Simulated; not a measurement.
**NbReSi (P-62m): projected density of states from a Python script**

Aim: a projected density of states, for NbReSi (P-62m), run from a script.

Computed with the Python package of the program. Level of theory: DFT r2SCAN, plane waves, PAW.

### Step 1. The system

It takes space group P-62m (No. 189, hexagonal). The conventional cell has a = 6.816 Å, b = 6.816 Å, c = 3.299 Å, α = 90.00°, β = 90.00°, γ = 120.00°. Nb (site symmetry m2m) has 5 Si at 2.65 to 2.74 Å and 6 Re at 2.84 to 2.92 Å as nearest neighbours. Si (site symmetry -6) is surrounded by 3 Re at 2.57 Å and 6 Nb at 2.65 Å. Around Si (site symmetry -62m) lie 6 Re at 2.41 Å and 3 Nb at 2.74 Å. Re (site symmetry m2m) is surrounded by 4 Si at 2.41 to 2.57 Å.

Input file nbresi.cif:

```cif
data_NbReSi
_cell_length_a 6.816406
_cell_length_b 6.816406
_cell_length_c 3.298657
_cell_angle_alpha 90.00000
_cell_angle_beta 90.00000
_cell_angle_gamma 120.00000
_symmetry_space_group_name_H-M 'P 1'
_symmetry_Int_Tables_number 1
loop_
_symmetry_equiv_pos_as_xyz
'x, y, z'
loop_
_atom_site_label
_atom_site_type_symbol
_atom_site_fract_x
_atom_site_fract_y
_atom_site_fract_z
Nb1 Nb    0.401854    0.401854    0.500000
Nb2 Nb    0.598146    0.000000    0.500000
Nb3 Nb    0.000000    0.598146    0.500000
Si4 Si    0.666667    0.333333    0.000000
Si5 Si    0.333333    0.666667    0.000000
Si6 Si    0.000000    0.000000    0.500000
Re7 Re    0.741441    0.741441    0.000000
Re8 Re    0.258559    0.000000    0.000000
Re9 Re    0.000000    0.258559    0.000000
```

### Step 2. Script

pdos_nbresi.py

```python
"""Projected density of states of NbReSi."""

import dft as az
from ase.io import read
import matplotlib.pyplot as plt
import numpy as np

FILLING = "fermi_dirac"
CUTOFF_EV = 600
KMESH = (5, 5, 9)
N_EMPTY = 24

atoms = read("nbresi.cif")
system = az.Crystal.from_ase(atoms)

job = (
    system.calculation()
    .functional(az.Functional.R2SCAN)
    .occupations(FILLING)
    .basis(CUTOFF_EV)
    .kpoints(mesh=KMESH)
    .scf(extra_bands=N_EMPTY)
    .density_of_states(projected=True, energy_step=0.1)
)
history = []
done = job.session().plan().execute(on_event=lambda event: history.append(event["data"]["dr2_ev"]) if event["event"] == "scf_iter" else None)
report = done.report
print("density residual by iteration (eV):", " ".join(f"{value:.1e}" for value in history[:40]))

dos = done.density_of_states()
energy = np.asarray(dos.energies_ev) - dos.fermi_ev
curves = {}
for site in done.projected_density_of_states().sites:
    for shell in site.shells:
        weight = sum(np.sum(curve.g_bin_mean_per_ev, axis=0) for curve in shell.curves)
        name = f"{site.species} {shell.label}"
        curves[name] = curves.get(name, 0) + weight

window = (energy > -6) & (energy < 6)
fig, ax = plt.subplots(figsize=(5.5, 3.5))
for name, g in curves.items():
    if g[window].max() > 0.05:
        ax.plot(energy[window], g[window], label=name, lw=1)
        print(f"{name:8s} peak {g[window].max():7.3f} states/eV at {energy[window][g[window].argmax()]:6.2f} eV")
ax.set(xlabel="E - E_F (eV)", ylabel="states/eV")
ax.legend(fontsize=7)
fig.tight_layout()
fig.savefig("pdos.png", dpi=100)
```

### Step 3. What the engine is handed

The package turns the script's settings into the engine's input:

```yaml
crystal:
  lattice:
    - [6.816406, 0.0, 0.0]
    - [-3.4082029999999985, 5.903180758508671, 0.0]
    - [0.0, 0.0, 3.298657]
  atoms:
    - { symbol: Nb, position: [0.4018539999999999, 0.4018539999999999, 0.5] }
    - { symbol: Nb, position: [0.598146, 0.0, 0.5] }
    - { symbol: Nb, position: [1.5794416510457194e-17, 0.598146, 0.5] }
    - { symbol: Si, position: [0.666667, 0.333333, 0.0] }
    - { symbol: Si, position: [0.333333, 0.666667, 0.0] }
    - { symbol: Si, position: [0.0, 0.0, 0.5] }
    - { symbol: Re, position: [0.741441, 0.741441, 0.0] }
    - { symbol: Re, position: [0.258559, 0.0, 0.0] }
    - { symbol: Re, position: [-1.290265066283614e-18, 0.258559, 0.0] }
basis:
  ecutwfc: 600.0
kpoints:
  mp_grid:
    grid: [5, 5, 9]
hamiltonian:
  xc: r2scan
scf:
  n_extra_bands: 24
  occupations:
    method: fermi_dirac
output:
  dos:
    de: 0.1
    projected: true
```

### Step 4. Running it

Started as:

```console
$ python pdos_nbresi.py
```

The log of the run:

```text
DeckWarning: the atoms were moved onto the symmetric positions of the space group found under crystal.symmetry.tolerance 1.0e-5 (fractional; no operation is sought that the atoms, as they stand in a round, miss by more than twice it, and no atom is moved by [...]
density residual by iteration (eV): 8.9e-01 3.4e-02 9.0e-03 4.2e-04 1.1e-05 1.3e-06 2.7e-08
Nb 5S    peak   0.379 states/eV at   5.47 eV
Nb 4P    peak   0.129 states/eV at  -4.83 eV
Nb 4D    peak   6.329 states/eV at   2.77 eV
Si 3S    peak   1.202 states/eV at   5.27 eV
Si 3P    peak   3.880 states/eV at  -4.83 eV
Re 6S    peak   1.058 states/eV at   5.57 eV
Re 5P    peak   0.097 states/eV at  -2.93 eV
Re 5D    peak   6.137 states/eV at  -3.83 eV
```

(Warnings from the package without file and line, shortened.)

Run time: 49 s. Hardware: 1 thread of Arm Neoverse V2, shared host; peak memory 1 GiB.

### Step 5. Size and end state of the run

From the engine's report, whether the script printed it or not:

| item | value |
| --- | --- |
| SCF cycles in all | 7 |
| k-points solved | 25 |
| plane waves | 4423 |
| bands | 72 |
| valence electrons | 96 |
| free energy (eV) | -48255.69704 |
| Fermi level (eV) | 19.445 |
| lowest empty less highest filled level on the mesh, by band count (eV) | -1.206 |

### Step 6. Density of states

From dos.tsv among the run's results, states per cell in windows of 2 eV from the Fermi level (on a coarse mesh the curve is spiky, and it ends where the bands solved end):

| from | to | states |
| --- | --- | --- |
| -10 | -8 | 2.50 |
| -8 | -6 | 5.92 |
| -6 | -4 | 11.70 |
| -4 | -2 | 17.12 |
| -2 | 0 | 7.19 |
| 0 | 2 | 15.49 |
| 2 | 4 | 9.90 |
| 4 | 6 | 8.29 |
| 6 | 8 | 9.47 |

### Step 7. Summary of results

| quantity | value |
| --- | --- |
| free energy | -48255.6970 eV (-5361.7441 eV/atom) |
| gap on the mesh | none |

The mesh shows no gap. Notes:
- Spin is left out of this run.
- For a metal this k-point mesh is coarse: on a finer one energies can move by several to tens of meV an atom and pressures by half a GPa or more, differences at one mesh by less.
- Peaks are the largest values inside the energy window taken; deeper bands lie outside it.
- Spin-orbit coupling, which matters for elements this heavy, is left out.
- This cell is a computed structure, which may not be the phase found in nature.
- Curves are summed over the cell's atoms. Only shells that the potentials hold have channels, so projections don't add up to the total, least of all where a shell is missing (p of most metals); heights and places of peaks move with the mesh.
- The computed bands are complete only to about 8.1 eV above the Fermi level; beyond that the density of states is undercounted.
